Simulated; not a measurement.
# LiSi and its elements: formation energy from the elements from a Python script

Is LiSi stable against its elements? Wanted for LiSi and its elements: a formation energy from the elements.

The COD entry's cell or inner coordinates are ideal or old and differ from later refinements, so a difference from it is no clean test against experiment.

Computed with an electronic-structure code through its Python package. Level of theory: DFT PBEsol, plane waves, PAW.

### 1 The structure

LiSi Fd-3m: Symmetry: Fd-3m, No. 227, cubic system. The conventional cell has a = 6.221 Å, b = 6.221 Å, c = 6.221 Å, α = 90.00°, β = 90.00°, γ = 90.00°. Li (site symmetry -43m) is surrounded by 4 Li at 2.69 Å and 4 Si at 2.69 Å. Around Si (site symmetry -43m) lie 4 Li at 2.69 Å and 4 Si at 2.69 Å.

Li Im-3m: The structure is cubic, space group Im-3m (No. 229). Conventional cell: a = 3.509 Å, b = 3.509 Å, c = 3.509 Å, α = 90.00°, β = 90.00°, γ = 90.00°. Li (site symmetry m-3m) is surrounded by 8 Li at 3.04 Å.

Si Fd-3m: The structure is cubic, space group Fd-3m (No. 227). The conventional cell has a = 5.427 Å, b = 5.427 Å, c = 5.427 Å, α = 90.00°, β = 90.00°, γ = 90.00°. Si (site symmetry -43m) has 4 Si at 2.35 Å as nearest neighbours.

The script holds or builds the structure itself.

### 2 The script

Contents of formation_lisi.py:

```python
from collections import Counter
import warnings

import dft as az
import numpy as np

SETTINGS = {
    "tolerance": 1e-07,
    "xc": "pbesol",
    "cutoff_ev": 520,
    "k_spacing": 0.27,
    "occupations": "fermi_dirac",
    "sigma": 0.02,
}

PHASES = {
    "LiSi": (
        [(0.0, 3.110605, 3.110605), (3.110605, 0.0, 3.110605), (3.110605, 3.110605, 0.0)],
        [
            ("Li", (0.5, 0.5, 0.5)),
            ("Li", (0.75, 0.75, 0.75)),
            ("Si", (0.25, 0.25, 0.25)),
            ("Si", (0.0, 0.0, 0.0)),
        ],
    ),
    "Li": (
        [(-1.75465, 1.75465, 1.75465), (1.75465, -1.75465, 1.75465), (1.75465, 1.75465, -1.75465)],
        [
            ("Li", (0.0, 0.0, 0.0)),
        ],
    ),
    "Si": (
        [(0.0, 2.71356, 2.71356), (2.71356, 0.0, 2.71356), (2.71356, 2.71356, 0.0)],
        [
            ("Si", (0.75, 0.75, 0.75)),
            ("Si", (0.5, 0.5, 0.5)),
        ],
    ),
}


def build(vectors, sites):
    crystal = az.Crystal(lattice=az.Lattice.of(vectors))
    for symbol, position in sites:
        crystal = crystal.atom(symbol, position)
    return crystal


def run_phase(name, crystal):
    calc = (
        crystal.calculation()
        .scf(tolerance=SETTINGS["tolerance"])
        .functional(SETTINGS["xc"])
        .basis(SETTINGS["cutoff_ev"])
        .kpoints(spacing=SETTINGS["k_spacing"])
        .occupations(SETTINGS["occupations"], width=SETTINGS["sigma"])
        .stress()
    )
    calc = calc.relax(force_tolerance=0.01, cell=True)
    return calc.run(threads=1)


def counts(outcome):
    return Counter(site.symbol for site in outcome.lattice.sites)

def formation_energy(outcome, mu):
    n = counts(outcome)
    return (outcome.report["energy_sigma0_ev"] - sum(k * mu[element] for element, k in n.items())) / sum(n.values())


def volume_per_atom(outcome):
    return abs(np.linalg.det(outcome.lattice.cell_ang)) / len(outcome.lattice.sites)


def main() -> None:
    warnings.simplefilter("ignore", az.DeckWarning)

    phases = {name: build(*cell) for name, cell in PHASES.items()}

    done = {name: run_phase(name, crystal) for name, crystal in phases.items()}

    references = {"Li": "Li", "Si": "Si"}
    mu = {element: done[name].report["energy_sigma0_ev"] / len(done[name].lattice.sites) for element, name in references.items()}

    target = done["LiSi"]
    heat = formation_energy(target, mu)
    rows = [(name, len(o.lattice.sites), volume_per_atom(o), formation_energy(o, mu)) for name, o in done.items()]
    print("     phase       atoms  V (A^3/atom)  E_form (eV/atom)")
    for row in rows:
        print(f"{str(row[0]):>10}  {row[1]:10d}  {row[2]:12.3f}  {row[3]:16.4f}")


if __name__ == "__main__":
    main()
```

### 3 What the engine is handed

The package turns the script's settings into the engine's input (first run):

```yaml
crystal:
  lattice:
    - [0.0, 3.110605, 3.110605]
    - [3.110605, 0.0, 3.110605]
    - [3.110605, 3.110605, 0.0]
  atoms:
    - { symbol: Li, position: [0.5, 0.5, 0.5] }
    - { symbol: Li, position: [0.75, 0.75, 0.75] }
    - { symbol: Si, position: [0.25, 0.25, 0.25] }
    - { symbol: Si, position: [0.0, 0.0, 0.0] }
basis:
  ecutwfc: 520.0
kpoints:
  mp_grid:
    kspacing: 0.27
hamiltonian:
  xc: pbesol
scf:
  convergence:
    dr2_threshold: 1.0e-07
  occupations:
    method: fermi_dirac
    width: 0.02
relax:
  f_tol: 0.01
  cell: {}
output:
  stress: true
```

### 4 Running it

Command:

```console
> python formation_lisi.py
```

The program printed:

```text
     phase       atoms  V (A^3/atom)  E_form (eV/atom)
      LiSi           4        14.589            0.0486
        Li           1        20.241            0.0000
        Si           2        20.054            0.0000
```

Wall time 8 s (1 thread of Arm Neoverse V2, shared host); peak memory 0.41 GiB.

### 5 Inputs of later runs

The engine's inputs for the other runs:

Run 2, against run 1:

```diff
@@ -3,3 +3,3 @@
-    - [0.0, 3.110605, 3.110605]
-    - [3.110605, 0.0, 3.110605]
-    - [3.110605, 3.110605, 0.0]
+    - [-1.75465, 1.75465, 1.75465]
+    - [1.75465, -1.75465, 1.75465]
+    - [1.75465, 1.75465, -1.75465]
@@ -7,4 +7 @@
-    - { symbol: Li, position: [0.5, 0.5, 0.5] }
-    - { symbol: Li, position: [0.75, 0.75, 0.75] }
-    - { symbol: Si, position: [0.25, 0.25, 0.25] }
-    - { symbol: Si, position: [0.0, 0.0, 0.0] }
+    - { symbol: Li, position: [0.0, 0.0, 0.0] }
```

Run 3, against run 1:

```diff
@@ -3,3 +3,3 @@
-    - [0.0, 3.110605, 3.110605]
-    - [3.110605, 0.0, 3.110605]
-    - [3.110605, 3.110605, 0.0]
+    - [0.0, 2.71356, 2.71356]
+    - [2.71356, 0.0, 2.71356]
+    - [2.71356, 2.71356, 0.0]
@@ -7,4 +7,2 @@
-    - { symbol: Li, position: [0.5, 0.5, 0.5] }
-    - { symbol: Li, position: [0.75, 0.75, 0.75] }
-    - { symbol: Si, position: [0.25, 0.25, 0.25] }
-    - { symbol: Si, position: [0.0, 0.0, 0.0] }
+    - { symbol: Si, position: [0.75, 0.75, 0.75] }
+    - { symbol: Si, position: [0.5, 0.5, 0.5] }
```

Lines on the test bed's own set-up are left out of the output.

### 6 Run by run

One row for each of the 3 runs:

| run | system | space group at the end | energy (eV/atom) | from the elements (meV/atom) | final volume (Å³/atom) | pressure (GPa) | SCF cycles in all | CPU time (s) |
| --- | --- | --- | --- | --- | --- | --- | --- | --- |
| 1 | LiSi (4 atoms) | Fd-3m | -412.1916 | 48.6 | 14.59 | 0.01 | 16 | 3.8 |
| 2 | Li (1 atom) | Im-3m | -202.9898 | 0.0 | 20.24 | 0.04 | 14 | 1.4 |
| 3 | Si (2 atoms) | Fd-3m | -621.4906 | 0.0 | 20.05 | 0.00 | 14 | 2.1 |

Energies are extrapolated to zero smearing width, as in the script. Totals carry meaning only in balanced differences at one level of theory.

### 7 The relaxation of run 1, step by step

Step by step:

| step | E - E(step 1) (eV/cell) | largest force component (eV/Å) | pressure (GPa) | volume (Å³) |
| --- | --- | --- | --- | --- |
| 1 | 0.0000 | 0.0000 | -1.34 | 60.20 |
| 2 | -0.0077 | 0.0000 | -0.20 | 58.62 |
| 3 | -0.0079 | 0.0000 | 0.01 | 58.36 |
| 4 | -0.0079 | 0.0000 | 0.01 | 58.36 |

Step 1 is the start. Step 4 repeats the geometry before it on a plane-wave basis chosen anew for that cell, so its energy need not be comparable with the rows above.

Lengths and angles in the start's conventional setting:

|  | before | after | change |
| --- | --- | --- | --- |
| a (Å) | 6.221 | 6.157 | -1.0 % |
| b (Å) | 6.221 | 6.157 | -1.0 % |
| c (Å) | 6.221 | 6.157 | -1.0 % |
| volume (Å³/atom) | 15.05 | 14.59 | -3.1 % |
| shortest distance (Å) | 2.694 | 2.666 | -1.0 % |
| space group (0.01 Å) | Fd-3m | Fd-3m | same |

The run keeps the 48 symmetry operations of the start, so it could not have lowered the symmetry.

### 8 How the relaxation of run 3 went

Relaxation path:

| step | E - E(step 1) (eV/cell) | largest force component (eV/Å) | pressure (GPa) | volume (Å³) |
| --- | --- | --- | --- | --- |
| 1 | 0.0000 | 0.0000 | 0.35 | 39.96 |
| 2 | -0.0001 | 0.0000 | 0.08 | 40.07 |
| 3 | -0.0002 | 0.0000 | 0.00 | 40.11 |
| 4 | -0.0002 | 0.0000 | 0.00 | 40.11 |

Step 1 is the start. Step 4 repeats the geometry before it on a plane-wave basis chosen anew for that cell, so its energy need not be comparable with the rows above.

Lengths and angles in the start's conventional setting:

|  | before | after | change |
| --- | --- | --- | --- |
| a (Å) | 5.427 | 5.434 | +0.1 % |
| b (Å) | 5.427 | 5.434 | +0.1 % |
| c (Å) | 5.427 | 5.434 | +0.1 % |
| volume (Å³/atom) | 19.98 | 20.05 | +0.4 % |
| shortest distance (Å) | 2.350 | 2.353 | +0.1 % |
| space group (0.01 Å) | Fd-3m | Fd-3m | same |

Forces and stress were held to the start's 48 operations: a distortion of lower symmetry was not tested.

### 9 Outcome

```
                                quantity        value
                           runs compared            3
energy of LiSi (run 1) from the elements  49 meV/atom
```

What this shows: No cell tried lies below the elements: the best, LiSi, is 49 meV/atom above them. Temperature and entropy of mixing are left out. In run 1, over 2 moves the cell shrank by 3.1 % in volume, and the space group stayed Fd-3m. In run 3, over 2 moves the cell grew by 0.4 % in volume, and the space group stayed Fd-3m. Caveats:
- For the metals among these cells the mesh is coarse, so their volumes and pressures are rough.
- The program warned that this SCF threshold is loose for forces or stresses.
- The compound is the structure given, not necessarily its lowest; energies are at zero temperature, with no correction for gases. A semilocal functional's error on such energies is often 0.05 to 0.1 eV an atom, and 0.1 to 0.3 eV against gases such as O2 or F2. Whether this is the phase that is stable at ambient conditions was not tested.
